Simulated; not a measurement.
**Al2O3: biaxial against axial strain**

Aim: for Al2O3, strain the cell in the xy plane and along z independently.

Method: DFT r2SCAN, scalar-relativistic, plane waves, PAW.

## (1) The structure to begin with

The structure is trigonal, space group R3m (No. 160). The conventional cell has a = 3.002 Å, b = 3.002 Å, c = 17.300 Å, α = 90.00°, β = 90.00°, γ = 120.00°. Al (site symmetry 3m) has 6 O at 1.96 to 1.98 Å as nearest neighbours. Al (site symmetry 3m) is surrounded by 5 O at 1.73 to 1.96 Å. Around O (site symmetry 3m) lie 3 Al at 1.73 Å. O (site symmetry 3m) is surrounded by 4 Al at 1.92 to 1.98 Å. Around O (site symmetry 3m) lie 4 Al at 1.96 Å.

Structure file:

```
CELL_PARAMETERS angstrom
1.50084 0.86651 5.76671
-1.50084 0.86651 5.76671
0.00000 -1.73302 5.76671
ATOMIC_POSITIONS crystal
Al 0.80706 0.80706 0.80706
Al 0.30674 0.30674 0.30674
O 0.97183 0.97183 0.97183
O 0.41788 0.41788 0.41788
O 0.19349 0.19349 0.19349
```

It goes back to an entry of the Materials Project, which need not be the stable form.

No relaxation comes first: the listed cell is the starting point.

## (2) The reference cell

The reference gives a free energy of -2794.7804 eV, pressure 0.68 GPa, largest force 0.023 eV/Å and gap on the mesh 5.09 eV. It was computed beforehand with the settings of the runs below.

## (3) The scan: biaxial against axial strain

The cell is strained by p along both x and y and by q along z, with fractional coordinates fixed.

## (4) Point p = -0.030, q = -0.030

File input.yaml:

```yaml
crystal:
  lattice:
    - [1.4558179506, 0.8405168856, 5.5937123666]
    - [-1.4558179506, 0.8405168856, 5.5937123666]
    - [0.0, -1.6810337713, 5.5937123666]
  atoms:
    - { symbol: Al, position: [0.80706128, 0.80706128, 0.80706128] }
    - { symbol: Al, position: [0.30673961, 0.30673961, 0.30673961] }
    - { symbol: O, position: [0.97182741, 0.97182741, 0.97182741] }
    - { symbol: O, position: [0.41787587, 0.41787587, 0.41787587] }
    - { symbol: O, position: [0.19349481, 0.19349481, 0.19349481] }
basis:
  ecutwfc: 500
kpoints:
  mp_grid: { grid: [12, 12, 12] }
hamiltonian:
  xc: r2scan
scf:
  occupations: { method: gaussian, width: 0.05 }
output:
  forces: true
  stress: true
  eigenvalues: true
```

Run with:

```bash
dft run input.yaml --threads 1 --pin off --max-ram 2560MiB --backend cpu --events-out ev --progress --plain --runs-dir out
```

Further runs follow: At p = -0.030, q = 0.000; At p = -0.030, q = 0.030; At p = 0.000, q = -0.030; At p = 0.000, q = 0.030; point p = 0.030, q = -0.030; point p = 0.030, q = 0.000; point p = 0.030, q = 0.030; At p = -0.030, q = -0.015; At p = -0.030, q = 0.015; At p = -0.015, q = -0.030; p = -0.015, q = 0.000; point p = -0.015, q = 0.030.

What does the calculation give? Wanted: highest point; lowest point away from the origin.

**Answer**, as computed:

```
                         quantity                                       value
                    highest point  63.0 meV/atom at (p, q) = (-0.030, -0.030)
lowest point away from the origin              8.5 meV/atom at (0.000, 0.030)
```

In words: The undisturbed cell is the lowest computed point. At |p| = |q| = 0.030, points where p and q have the same sign cost 54.8 meV/atom on average, those of opposite sign 34.1: stretching in the plane is cheaper with a contraction along z. The gap on the mesh runs from 4.29 to 5.94 eV over the map.

Run times: 14 of the runs behind this (r2SCAN single point; inputs of 5 atoms) took 30 to 53 s of wall time each (median 38 s), on one thread of Arm Neoverse V2 or Intel Xeon Platinum 8259CL (Skylake/Cascade Lake). The hosts were shared with other jobs. The program was a development build.
